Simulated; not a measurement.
**NaMoO2: magnetic states**

This session on NaMoO2 sets out to sweep the held total moment.

Method: DFT PBE, scalar-relativistic, plane waves, PAW.

1 further run of the same task is left out (set aside as unsound or not needed).

## Step 1: The system as given

It takes space group R-3m (No. 166, trigonal). The conventional cell has a = 3.234 Å, b = 3.234 Å, c = 15.658 Å, α = 90.00°, β = 90.00°, γ = 120.00°. Around Na (site symmetry -3m) lie 6 O at 2.42 Å. Mo (site symmetry -3m) has 6 O at 2.15 Å as nearest neighbours. O (site symmetry 3m) is surrounded by 3 Mo at 2.15 Å and 3 Na at 2.42 Å.

Structure file:

```cif
data_structure
_symmetry_space_group_name_H-M 'R-3m:H'
_symmetry_Int_Tables_number 166
_cell_length_a 3.2336
_cell_length_b 3.2336
_cell_length_c 15.6580
_cell_angle_alpha 90.000
_cell_angle_beta 90.000
_cell_angle_gamma 120.000
_cell_volume 141.78
loop_
_atom_site_label
_atom_site_type_symbol
_atom_site_symmetry_multiplicity
_atom_site_Wyckoff_symbol
_atom_site_fract_x
_atom_site_fract_y
_atom_site_fract_z
_atom_site_occupancy
Na1 Na 3 b 0.66667 0.33333 0.83333 1
Mo1 Mo 3 a 0.00000 0.00000 0.00000 1
O1 O 6 c 0.33333 0.66667 0.93177 1
```

The structure comes from the Materials Project (structure only); it is used as listed.

## Step 2: The base input

The input, input.yaml:

```yaml
crystal:
  lattice:
    - [1.616775398, 0.9334457113, 5.2193168099]
    - [-1.616775398, 0.9334457113, 5.2193168099]
    - [0.0, -1.8668914225, 5.2193168099]
  atoms:
    - { symbol: Na, position: [0.5, 0.5, 0.5] }
    - { symbol: Mo, position: [0.0, 0.0, 0.0], spin: 1.88 }
    - { symbol: O, position: [0.26510395, 0.26510395, 0.26510395], spin: 0.14 }
    - { symbol: O, position: [0.73489605, 0.73489605, 0.73489605], spin: 0.14 }
basis:
  ecutwfc: 420
kpoints:
  mp_grid: { grid: [12, 12, 12] }
hamiltonian:
  xc: pbe
scf:
  occupations: { method: gaussian, width: 0.01 }
output:
  forces: true
  stress: true
  eigenvalues: true
  populations: true
  write_density: true
  write_potential: true
  elf: true
  volumetric_format: npy
magnetization:
  spin_polarized: true
```

It was run beforehand and gave: -1894.5022 eV/atom at zero smearing, pressure 3.32 GPa, largest force 0.080 eV/Å, gap on the mesh 0.17 eV, site moments Mo +1.72, O +0.12 (×2) μB, in 25 SCF cycles and 2.3 min.

## Step 3: Held total moment: 0 μB

The input, input.yaml:

```yaml
crystal:
  lattice:
    - [1.616775398, 0.9334457113, 5.2193168099]
    - [-1.616775398, 0.9334457113, 5.2193168099]
    - [0.0, -1.8668914225, 5.2193168099]
  atoms:
    - { symbol: Na, position: [0.5, 0.5, 0.5] }
    - { symbol: Mo, position: [0.0, 0.0, 0.0] }
    - { symbol: O, position: [0.26510395, 0.26510395, 0.26510395] }
    - { symbol: O, position: [0.73489605, 0.73489605, 0.73489605] }
basis:
  ecutwfc: 420
kpoints:
  mp_grid: { grid: [12, 12, 12] }
hamiltonian:
  xc: pbe
scf:
  occupations: { method: gaussian, width: 0.01 }
  lower_state_search: "off"
output:
  forces: true
  stress: true
  eigenvalues: true
magnetization:
  spin_polarized: true
  initial_magnetization: 0.0
  spin_locking: { lock_magnetization: hard }
```

The run is started by

```bash
> dft run input.yaml --threads 1 --pin off --max-ram 2560MiB --backend cpu --events-out ev --progress --plain --runs-dir out
```

Output (excerpt; [...] marks lines left out):

```text
Warning: output.stress: scf.convergence.dr2_threshold = 1e-7 eV (the SCF's general default) is looser than the 4e-10 eV advised for a printed stress (1e-10 eV for each atom of the cell: 4). What an SCF threshold leaves in a stress goes as its square root, and in the free energy as the [...]
Warning: RAYON_NUM_THREADS=1 ignored (pool sized by the plan → 1); use --threads N
[...]
Pseudopotentials: kind: paw
Pseudopotential: Na, paw, valence charge 9, recommended cutoff 420 eV (normal), Na.paw
Pseudopotential: Mo, paw, valence charge 14, recommended cutoff 420 eV (normal), Mo.paw
Pseudopotential: O, paw, valence charge 6, recommended cutoff 420 eV (normal), O.paw
Functional definition: PBE
[...]
Crystal: 4 atoms, lattice volume = 47.261 Å³
Basis set: ecut = 420 eV, 923 PW (Γ), FFT grids on a1−a3, a2−a3, a3, exchange–correlation on 48×48×80 points (8 copies of the dense FFT grid, shifted against one another)
Bands: 22, of which v1, the nominal top of the filled ones, is band 18 counted from 1 (17 counted from 0)
Symmetry: 12 space group operations
Space group: R-3m (ITA 166), of the structure as read, at distance tolerance 3.6e-5 Å
k-points: 189 of 1728
[...]
SCF iter   1: F=—  HF=-7579.715213 eV  |F-HF|=—  |Δ(HF+E_count)|=         —  Δρ=4.70e-2 (↑4.70e-2 ↓4.70e-2)  dr2=7.04e0  dr2_m=0.00e0  M=0.000 μB ∫|m|=0.000 μB  β_m=0.30  ethr=3.10e-3  ⟨swp⟩=5.4  Hψ=16243  notcnv=0
[...]
spin=Collinear: Kerker preconditioning applied to the charge; magnetization (m = ρ↑ − ρ↓) channel mixes plain (no charge-response kernel on spin).
[...]
SCF iter  10: F=-7577.881847 eV  HF=-7577.881847 eV  |F-HF|=2.55e-9  |Δ(HF+E_count)|=   1.60e-7  Δρ=3.71e-6 (↑3.71e-6 ↓3.71e-6)  dr2=2.95e-8  dr2_m=0.00e0  M=0.000 μB ∫|m|=0.000 μB  ethr=2.86e-10  ⟨swp⟩=7.2  Hψ=16577  notcnv=0
[...]
SCF converged after 10 iterations
Stability checked in part: among states of this total moment the steps that led to this state did not find it unstable. No probe was made; neither looks for a lower state of another moment (fixed_total_moment; see scf.lower_state_search)
Magnetization: 0.0000 μB (17.5000 up, 17.5000 down)
Absolute magnetization: 0.0000 μB (∫|ρ↑−ρ↓|)
Spin contamination: 0.0000 ħ² per cell (⟨S²⟩ above its minimum at these occupations)
Per-site moments (μB) at R_I (Å): [(0.0, 0.9986393904351114), (0.0, 0.8872699039635176), (0.0, 0.8872699039635176), (0.0, 0.8872699039635178)]
Free energy (F): -7577.881847 eV
[...]
E sigma→0 (E₀):  -7577.881808 eV
Entropy (-TS):   -0.000078 eV (-0.020 meV/atom)
Fermi energy:    12.330634 (↑ 12.330634, ↓ 12.330634) eV
[...]
--- Forces (eV/Å), atoms counted from 1 ---
  atom   1  Na     0.00000000     0.00000000    -0.00000000
  atom   2  Mo     0.00000000     0.00000000    -0.00000000
  atom   3  O     -0.00000000    -0.00000000    -0.78293912
  atom   4  O      0.00000000     0.00000000     0.78293912
[...]
--- Stress (GPa, compression-positive) ---
      -14.038729       0.000000       0.000000
        0.000000     -14.038729       0.000000
        0.000000       0.000000       8.561502
  P = ⅓ Tr σ = -6.5053 GPa (-65.053 kbar)
--- Band table (eV; the first three rows and the last of 378) ---
  k-point 0 ↑: bands = ["-49.8754", "-40.2226", "-23.9067", "-23.9067", "-23.8355", "-12.2026", "-12.0969", "-12.0969", "-8.1690", "-6.8911", "4.6218", "5.3180", "5.3180", "8.0972", "8.1364", "8.1364", "11.3811", "11.3811", "12.6524", "13.7282", "15.4632", "15.4632"]
[...]
```

Run time: 9.2 s. Hardware: 1 thread of Arm Neoverse V2, shared host; peak memory 0.49 GiB.

Read-out: -1894.4705 eV/atom at zero smearing, pressure -6.51 GPa, largest force 0.783 eV/Å and no gap on the mesh. The log warns that no starting moments were given.

## Step 4: Held total moment: 0.25 μB

Changes to input.yaml since step 3:

```diff
@@ -25,3 +25,3 @@
   spin_polarized: true
-  initial_magnetization: 0.0
+  initial_magnetization: 0.25
   spin_locking: { lock_magnetization: hard }
```

The run is started by

```bash
> dft run input.yaml --threads 1 --pin off --max-ram 2560MiB --backend cpu --events-out ev --progress --plain --runs-dir out
```

Output (excerpt; [...] marks lines left out):

```text
Warning: output.stress: scf.convergence.dr2_threshold = 1e-7 eV (the SCF's general default) is looser than the 4e-10 eV advised for a printed stress (1e-10 eV for each atom of the cell: 4). What an SCF threshold leaves in a stress goes as its square root, and in the free energy as the [...]
Warning: RAYON_NUM_THREADS=1 ignored (pool sized by the plan → 1); use --threads N
[...]
[... 5 set-up lines as earlier in the session ...]
[...]
Crystal: 4 atoms, lattice volume = 47.261 Å³
Basis set: ecut = 420 eV, 923 PW (Γ), FFT grids on a1−a3, a2−a3, a3, exchange–correlation on 48×48×80 points (8 copies of the dense FFT grid, shifted against one another)
Bands: 22, of which v1, the nominal top of the filled ones, is band 18 counted from 1 (17 counted from 0)
[...]
Magnetization: 0.2500 μB (17.6250 up, 17.3750 down)
Absolute magnetization: 0.2777 μB (∫|ρ↑−ρ↓|, with the PAW one-centre terms)
Spin contamination: 0.0079 ħ² per cell (⟨S²⟩ above its minimum at these occupations)
Per-site moments (μB) at R_I (Å): [(-6.725835926492202e-5, 0.9986393904351114), (0.141736017912362, 0.8872699039635176), (0.01820304459149874, 0.8872699039635176), (0.01820304459149882, 0.8872699039635178)]
Free energy (F): -7577.880319 eV
[...]
E sigma→0 (E₀):  -7577.880241 eV
Entropy (-TS):   -0.000157 eV (-0.039 meV/atom)
Fermi energy:    12.333853 (↑ 12.324575, ↓ 12.343131) eV
[...]
--- Forces (eV/Å), atoms counted from 1 ---
  atom   1  Na     0.00000000     0.00000000     0.00000000
  atom   2  Mo     0.00000000     0.00000000     0.00000000
  atom   3  O     -0.00000000    -0.00000000    -0.78218551
  atom   4  O      0.00000000     0.00000000     0.78218551
[...]
--- Stress (GPa, compression-positive) ---
      -13.886464       0.000000       0.000000
        0.000000     -13.886464       0.000000
        0.000000       0.000000       8.539343
  P = ⅓ Tr σ = -6.4112 GPa (-64.112 kbar)
--- Band table (eV; the first three rows and the last of 378) ---
[... band rows left out ...]
[...]
```

Wall time 28 s (1 thread of Arm Neoverse V2, shared host); peak memory 0.53 GiB.

Read-out: -1894.4701 eV/atom at zero smearing, pressure -6.41 GPa, largest force 0.782 eV/Å and no gap on the mesh. Site moments in spheres: Mo +0.14 μB; cell moment 0.25 μB.

## Step 5: Held total moment set to 0.5 μB

Changes to input.yaml since step 4:

```diff
@@ -25,3 +25,3 @@
   spin_polarized: true
-  initial_magnetization: 0.25
+  initial_magnetization: 0.5
   spin_locking: { lock_magnetization: hard }
```

The run is started by

```bash
> dft run input.yaml --threads 1 --pin off --max-ram 2560MiB --backend cpu --events-out ev --progress --plain --runs-dir out
```

Output (excerpt; [...] marks lines left out):

```text
[...]
SCF converged after 14 iterations
Stability checked in part: among states of this total moment the steps that led to this state did not find it unstable. No probe was made; neither looks for a lower state of another moment (fixed_total_moment; see scf.lower_state_search)
Magnetization: 0.5000 μB (17.7500 up, 17.2500 down)
Absolute magnetization: 0.5474 μB (∫|ρ↑−ρ↓|, with the PAW one-centre terms)
Spin contamination: 0.0224 ħ² per cell (⟨S²⟩ above its minimum at these occupations)
Per-site moments (μB) at R_I (Å): [(5.607988297597754e-6, 0.9986393904351114), (0.28416161686388913, 0.8872699039635176), (0.034925979759396736, 0.8872699039635176), (0.03492597975939666, 0.8872699039635178)]
Free energy (F): -7577.882524 eV
[...]
E sigma→0 (E₀):  -7577.882416 eV
Entropy (-TS):   -0.000218 eV (-0.054 meV/atom)
Fermi energy:    12.265713 (↑ 12.290252, ↓ 12.241173) eV
[...]
--- Forces (eV/Å), atoms counted from 1 ---
  atom   1  Na     0.00000000    -0.00000000    -0.00000000
  atom   2  Mo     0.00000000    -0.00000000     0.00000000
  atom   3  O     -0.00000000    -0.00000000    -0.71350157
  atom   4  O      0.00000000     0.00000000     0.71350157
[...]
--- Stress (GPa, compression-positive) ---
      -13.098610       0.000000       0.000000
        0.000000     -13.098610       0.000000
        0.000000       0.000000       8.097653
  P = ⅓ Tr σ = -6.0332 GPa (-60.332 kbar)
--- Band table (eV; the first three rows and the last of 378) ---
  k-point 0 ↑: bands = ["-49.9838", "-40.2259", "-24.0575", "-24.0575", "-23.9035", "-12.2058", "-12.1003", "-12.1003", "-8.1941", "-6.9143", "4.5957", "5.2716", "5.2716", "8.0852", "8.1060", "8.1060", "11.1536", "11.1536", "12.6392", "13.6743", "15.4000", "15.4000"]
[...]
```

It took 27 s on 1 thread of Arm Neoverse V2, shared host; peak memory 0.53 GiB.

Result: -1894.4706 eV/atom at zero smearing, pressure -6.03 GPa, largest force 0.714 eV/Å and no gap on the mesh. Site moments in spheres: Mo +0.28 μB; cell moment 0.50 μB.

## Step 6: Held total moment: 0.75 μB

Changes to input.yaml since step 5:

```diff
@@ -25,3 +25,3 @@
   spin_polarized: true
-  initial_magnetization: 0.5
+  initial_magnetization: 0.75
   spin_locking: { lock_magnetization: hard }
```

The run is started by

```bash
> dft run input.yaml --threads 1 --pin off --max-ram 2560MiB --backend cpu --events-out ev --progress --plain --runs-dir out
```

Output (excerpt; [...] marks lines left out):

```text
[...]
SCF converged after 14 iterations
Stability checked in part: among states of this total moment the steps that led to this state did not find it unstable. No probe was made; neither looks for a lower state of another moment (fixed_total_moment; see scf.lower_state_search)
Magnetization: 0.7500 μB (17.8750 up, 17.1250 down)
Absolute magnetization: 0.8234 μB (∫|ρ↑−ρ↓|, with the PAW one-centre terms)
Spin contamination: 0.0460 ħ² per cell (⟨S²⟩ above its minimum at these occupations)
Per-site moments (μB) at R_I (Å): [(-0.0001411003980440342, 0.9986393904351114), (0.43444771168946233, 0.8872699039635176), (0.04597222785114425, 0.8872699039635176), (0.04597222785114413, 0.8872699039635178)]
Free energy (F): -7577.879851 eV
[...]
E sigma→0 (E₀):  -7577.879773 eV
Entropy (-TS):   -0.000157 eV (-0.039 meV/atom)
Fermi energy:    12.275635 (↑ 12.267866, ↓ 12.283404) eV
[...]
--- Forces (eV/Å), atoms counted from 1 ---
  atom   1  Na     0.00000000     0.00000000    -0.00000000
  atom   2  Mo     0.00000000     0.00000000     0.00000000
  atom   3  O     -0.00000000    -0.00000000    -0.65312242
  atom   4  O      0.00000000     0.00000000     0.65312242
[...]
--- Stress (GPa, compression-positive) ---
      -12.020428       0.000000       0.000000
        0.000000     -12.020428       0.000000
        0.000000       0.000000       7.767100
  P = ⅓ Tr σ = -5.4246 GPa (-54.246 kbar)
--- Band table (eV; the first three rows and the last of 378) ---
  k-point 0 ↑: bands = ["-50.0304", "-40.2261", "-24.1203", "-24.1203", "-23.9442", "-12.2063", "-12.1004", "-12.1004", "-8.1961", "-6.9151", "4.5912", "5.2567", "5.2567", "8.0914", "8.1006", "8.1006", "11.0402", "11.0402", "12.6332", "13.6536", "15.3764", "15.3764"]
[...]
```

It took 27 s on 1 thread of Arm Neoverse V2, shared host; peak memory 0.53 GiB.

Result: -1894.4699 eV/atom at zero smearing, pressure -5.42 GPa, largest force 0.653 eV/Å and no gap on the mesh. Site moments in spheres: Mo +0.43 μB; cell moment 0.75 μB.

[end of part 1 of 2]
